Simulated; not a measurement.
# Ti2O: tests of the settings, part 2 of 2

Aim, for Ti2O: see how the mixing preconditioner moves the results, then test the SCF method.

DFT PBE, scalar-relativistic, plane waves, PAW. Earlier steps stand in the parts before.

### 8 SCF method: broyden

input.yaml

```yaml
crystal:
  lattice:
    - [2.9193980238, 0.0, 0.0]
    - [-1.4596990119, 2.5282728524, 0.0]
    - [0.0, 0.0, 4.713]
  atoms:
    - { symbol: Ti, position: [0.6666666667, 0.3333333333, 0.27874] }
    - { symbol: Ti, position: [0.3333333333, 0.6666666667, 0.72126] }
    - { symbol: O, position: [0.0, 0.0, 0.0] }
basis:
  ecutwfc: 420
kpoints:
  mp_grid: { grid: [18, 18, 10] }
hamiltonian:
  xc: pbe
scf:
  occupations: { method: gaussian, width: 0.1 }
  mixing: { algorithm: broyden }
  max_iter: 120
  lower_state_search: "off"
  initial_density: { chi_scale: 0, normalization: atom }
output:
  forces: true
  stress: true
  eigenvalues: true
```

Started as:

```bash
$ dft run input.yaml --threads 1 --pin off --max-ram 2560MiB --backend cpu --events-out ev --progress --plain --runs-dir out
```

Output (excerpt; [...] marks lines left out):

```text
Warning: RAYON_NUM_THREADS=1 ignored (pool sized by the plan → 1); use --threads N
[...]
Pseudopotentials: kind: paw
Pseudopotential: Ti, paw, valence charge 12, recommended cutoff 420 eV (normal), Ti.paw
Pseudopotential: O, paw, valence charge 6, recommended cutoff 420 eV (normal), O.paw
Functional definition: PBE
[...]
Crystal: 3 atoms, lattice volume = 34.787 Å³
Basis set: ecut = 420 eV, 687 PW (Γ), exchange–correlation on 40×40×64 points (8 copies of the dense FFT grid, shifted against one another)
Bands: 19, of which v1, the nominal top of the filled ones, is band 15 counted from 1 (14 counted from 0)
Symmetry: 12 space group operations
Space group: P-3m1 (ITA 164), of the structure as read, at distance tolerance 3.3e-5 Å
k-points: 330 of 3240
[...]
SCF iter   1: F=—  HF=-5571.000106 eV  |F-HF|=—  |Δ(HF+E_count)|=         —  Δρ=1.19e-1  dr2=5.18e0  ethr=3.10e-3  ⟨swp⟩=4.2  Hψ=23099  notcnv=0
[...]
Free energy (F): -5569.573770 eV
[...]
E sigma→0 (E₀):  -5569.571679 eV
Entropy (-TS):   -0.004181 eV (-1.394 meV/atom)
Fermi energy:    16.158126 eV
[...]
--- Forces (eV/Å), atoms counted from 1 ---
  atom   1  Ti    -0.00000000     0.00000000    -1.10798414
  atom   2  Ti     0.00000000    -0.00000000     1.10798414
  atom   3  O      0.00000000     0.00000000     0.00000000
[...]
--- Stress (GPa, compression-positive) ---
        9.893311      -0.000000      -0.000000
        0.000000       9.893311      -0.000000
       -0.000000       0.000000      15.894352
  P = ⅓ Tr σ = 11.8937 GPa (118.937 kbar)
--- Band table (eV; the first three rows and the last of 330) ---
  k-point 0: bands = ["-40.9988", "-40.8167", "-17.7410", "-16.9624", "-16.9624", "-16.8504", "-16.8369", "-16.8369", "-4.9512", "8.5261", "10.3680", "10.3680", "12.4045", "15.6859", "16.5097", "16.5837", "16.5837", "17.0674", "17.0674"]
[...]
```

It took 11 s on 1 thread of Intel Xeon at 2.70GHz, shared host; peak memory 0.46 GiB.

Result: -1856.5239 eV/atom at zero smearing, pressure 11.89 GPa, largest force 1.108 eV/Å and no gap on the mesh.

### 9 SCF method set to msr1

Edit input.yaml of step 8 so:

```diff
@@ -17,3 +17,3 @@
   occupations: { method: gaussian, width: 0.1 }
-  mixing: { algorithm: broyden }
+  mixing: { algorithm: msr1 }
   max_iter: 120
```

Started as:

```bash
$ dft run input.yaml --threads 1 --pin off --max-ram 2560MiB --backend cpu --events-out ev --progress --plain --runs-dir out
```

Output (excerpt; [...] marks lines left out):

```text
Warning: RAYON_NUM_THREADS=1 ignored (pool sized by the plan → 1); use --threads N
[...]
[... 4 set-up lines as earlier in the session ...]
[...]
Crystal: 3 atoms, lattice volume = 34.787 Å³
Basis set: ecut = 420 eV, 687 PW (Γ), exchange–correlation on 40×40×64 points (8 copies of the dense FFT grid, shifted against one another)
Bands: 19, of which v1, the nominal top of the filled ones, is band 15 counted from 1 (14 counted from 0)
[... 2 set-up lines as earlier in the session ...]
k-points: 330 of 3240
[...]
SCF iter   1: F=—  HF=-5571.000102 eV  |F-HF|=—  |Δ(HF+E_count)|=         —  Δρ=1.19e-1  dr2=5.18e0  ethr=3.10e-3  ⟨swp⟩=4.2  Hψ=23099  notcnv=0
[...]
SCF iter   8: F=-5569.573770 eV  HF=-5569.573770 eV  |F-HF|=4.42e-9  |Δ(HF+E_count)|=   5.89e-8  Δρ=6.64e-6  dr2=5.50e-9  ethr=3.33e-10  ⟨swp⟩=5.2  Hψ=26678  notcnv=0
[...]
SCF converged after 8 iterations
Free energy (F): -5569.573770 eV
[...]
E sigma→0 (E₀):  -5569.571679 eV
Entropy (-TS):   -0.004181 eV (-1.394 meV/atom)
Fermi energy:    16.158102 eV
[...]
--- Forces (eV/Å), atoms counted from 1 ---
  atom   1  Ti    -0.00000000     0.00000000    -1.10791466
  atom   2  Ti     0.00000000    -0.00000000     1.10791466
  atom   3  O      0.00000000     0.00000000     0.00000000
[...]
--- Stress (GPa, compression-positive) ---
        9.893467       0.000000      -0.000000
        0.000000       9.893467       0.000000
       -0.000000      -0.000000      15.893836
  P = ⅓ Tr σ = 11.8936 GPa (118.936 kbar)
--- Band table (eV; the first three rows and the last of 330) ---
  k-point 0: bands = ["-40.9989", "-40.8168", "-17.7411", "-16.9625", "-16.9625", "-16.8505", "-16.8369", "-16.8369", "-4.9511", "8.5262", "10.3681", "10.3681", "12.4045", "15.6859", "16.5097", "16.5837", "16.5837", "17.0674", "17.0674"]
[...]
```

It took 11 s on 1 thread of Intel Xeon at 2.70GHz, shared host; peak memory 0.47 GiB.

Read-out: -1856.5239 eV/atom at zero smearing, pressure 11.89 GPa, largest force 1.108 eV/Å and no gap on the mesh.

### 10 SCF method set to direct-min

Edit input.yaml of step 9 so:

```diff
@@ -17,6 +17,3 @@
   occupations: { method: gaussian, width: 0.1 }
-  mixing: { algorithm: msr1 }
-  max_iter: 120
-  lower_state_search: "off"
-  initial_density: { chi_scale: 0, normalization: atom }
+  algorithm: direct_min
 output:
```

Started as:

```bash
$ dft run input.yaml --threads 1 --pin off --max-ram 2560MiB --backend cpu --events-out ev --progress --plain --runs-dir out
```

Output (excerpt; [...] marks lines left out):

```text
Warning: RAYON_NUM_THREADS=1 ignored (pool sized by the plan → 1); use --threads N
[...]
[... 4 set-up lines as earlier in the session ...]
[...]
Crystal: 3 atoms, lattice volume = 34.787 Å³
Basis set: ecut = 420 eV, 687 PW (Γ), exchange–correlation on 40×40×64 points (8 copies of the dense FFT grid, shifted against one another)
Bands: 19, of which v1, the nominal top of the filled ones, is band 15 counted from 1 (14 counted from 0)
[... 2 set-up lines as earlier in the session ...]
k-points: 330 of 3240
[...]
SCF iter   1: F=—  HF=-5569.578044 eV  |F-HF|=—  |Δ(HF+E_count)|=         —  Δρ=7.63e-3  dr2=2.37e-2  ethr=1.77e-3  ⟨swp⟩=4.9  Hψ=24924  notcnv=0
[...]
Stability not checked: this state was not tested for a lower state beside it, because a direct minimisation reached the state, and no test of it is asked (direct_minimisation; see scf.lower_state_search)
Free energy (F): -5569.573770 eV
[...]
E sigma→0 (E₀):  -5569.571679 eV
Entropy (-TS):   -0.004181 eV (-1.394 meV/atom)
Fermi energy:    16.158126 eV
[...]
--- Forces (eV/Å), atoms counted from 1 ---
  atom   1  Ti    -0.00000000     0.00000000    -1.10791767
  atom   2  Ti     0.00000000    -0.00000000     1.10791767
  atom   3  O      0.00000000     0.00000000     0.00000000
[...]
--- Stress (GPa, compression-positive) ---
        9.893129      -0.000000      -0.000000
        0.000000       9.893129       0.000000
       -0.000000       0.000000      15.893624
  P = ⅓ Tr σ = 11.8933 GPa (118.933 kbar)
--- Band table (eV; the first three rows and the last of 330) ---
  k-point 0: bands = ["-40.9988", "-40.8167", "-17.7411", "-16.9624", "-16.9624", "-16.8505", "-16.8369", "-16.8369", "-4.9511", "8.5262", "10.3681", "10.3681", "12.4045", "15.6859", "16.5097", "16.5837", "16.5837", "17.0674", "17.0674"]
[...]
```

It took 40 s on 1 thread of Intel Xeon at 2.70GHz, shared host; peak memory 0.81 GiB.

Read-out: -1856.5239 eV/atom at zero smearing, pressure 11.89 GPa, largest force 1.108 eV/Å and no gap on the mesh.

### 11 SCF method: davidson

Edit input.yaml of step 10 so:

```diff
@@ -17,3 +17,3 @@
   occupations: { method: gaussian, width: 0.1 }
-  algorithm: direct_min
+  eigensolver: { kind: davidson }
 output:
```

Started as:

```bash
$ dft run input.yaml --threads 1 --pin off --max-ram 2560MiB --backend cpu --events-out ev --progress --plain --runs-dir out
```

Output (excerpt; [...] marks lines left out):

```text
Warning: RAYON_NUM_THREADS=1 ignored (pool sized by the plan → 1); use --threads N
[...]
[... 4 set-up lines as earlier in the session ...]
[...]
Crystal: 3 atoms, lattice volume = 34.787 Å³
Basis set: ecut = 420 eV, 687 PW (Γ), exchange–correlation on 40×40×64 points (8 copies of the dense FFT grid, shifted against one another)
Bands: 19, of which v1, the nominal top of the filled ones, is band 15 counted from 1 (14 counted from 0)
[... 2 set-up lines as earlier in the session ...]
k-points: 330 of 3240
[...]
SCF iter   1: F=—  HF=-5569.578009 eV  |F-HF|=—  |Δ(HF+E_count)|=         —  Δρ=7.63e-3  dr2=2.37e-2  ethr=1.77e-3  ⟨swp⟩=4.9  Hψ=24924  notcnv=0
[...]
SCF iter   7: F=-5569.573770 eV  HF=-5569.573770 eV  |F-HF|=1.10e-9  |Δ(HF+E_count)|=   6.40e-8  Δρ=4.70e-6  dr2=6.09e-9  ethr=3.51e-10  ⟨swp⟩=4.0  Hψ=17166  notcnv=0
[...]
SCF converged after 7 iterations
Free energy (F): -5569.573770 eV
[...]
E sigma→0 (E₀):  -5569.571679 eV
Entropy (-TS):   -0.004181 eV (-1.394 meV/atom)
Fermi energy:    16.158106 eV
[...]
--- Forces (eV/Å), atoms counted from 1 ---
  atom   1  Ti    -0.00000000     0.00000000    -1.10793126
  atom   2  Ti     0.00000000    -0.00000000     1.10793126
  atom   3  O      0.00000000    -0.00000000     0.00000000
[...]
--- Stress (GPa, compression-positive) ---
        9.893216       0.000000      -0.000000
       -0.000000       9.893216      -0.000000
       -0.000000       0.000000      15.893672
  P = ⅓ Tr σ = 11.8934 GPa (118.934 kbar)
--- Band table (eV; the first three rows and the last of 330) ---
  k-point 0: bands = ["-40.9989", "-40.8168", "-17.7411", "-16.9625", "-16.9625", "-16.8505", "-16.8369", "-16.8369", "-4.9511", "8.5262", "10.3681", "10.3681", "12.4045", "15.6859", "16.5097", "16.5837", "16.5837", "17.0674", "17.0674"]
[...]
```

It took 21 s on 1 thread of Intel Xeon at 2.70GHz, shared host; peak memory 0.43 GiB.

This run gives -1856.5239 eV/atom at zero smearing, pressure 11.89 GPa, largest force 1.108 eV/Å and no gap on the mesh.

### 12 What the SCF method changes

Broyden and MSR1 are mixers and start from plain atomic densities here; direct minimisation and the Davidson eigensolver start from the program's default start, so the two pairs are not like for like.

```
SCF method  converged  SCF cycles  energy above the lowest (meV/atom)  CPU time
   broyden        yes           8                                0.00      11 s
      msr1        yes           8                                0.00      11 s
direct-min        yes           7                                0.00      40 s
  davidson        yes           7                                0.00      21 s
```

CPU times come from a shared host, so they are rough.

Residual dr2 (eV) at cycles 1, 3, 5 and 9:

```
SCF method        1        3        5     9
   broyden  5.2e+00  2.9e-01  1.8e-04  done
      msr1  5.2e+00  3.3e-01  5.6e-04  done
direct-min  2.4e-02  8.8e-04  1.6e-06  done
  davidson  2.4e-02  2.4e-03  2.4e-06  done
```

### 13 Results

The summary covers parts 1 to 2.

| quantity | value |
| --- | --- |
| fewest cycles, mixing preconditioner | 8 with local-kerker and resta |
| fewest cycles, SCF method | 7 with direct-min and davidson |

**Reading.** Cycles by mixing preconditioner: 8 for local-kerker and resta, up to 9 for kerker and ldos. A difference of one cycle can be an accident of the threshold. The converged energies agree, as they must where the state is the same. For the SCF method, the fewest cycles, 7, come with direct-min and davidson; the most, 8, with broyden and msr1. Cycles differ in cost: the least time, 11 s, goes to broyden, and the two pairs had different starts. All converged runs end on the same energy: here the setting changes the path, not the answer. The listed cell is far from this method's equilibrium (11.9 GPa, forces up to 1.11 eV/Å), so its values are not those of the relaxed crystal. The final runs have no spin polarisation, so no magnetic state was tried and one may lie lower.
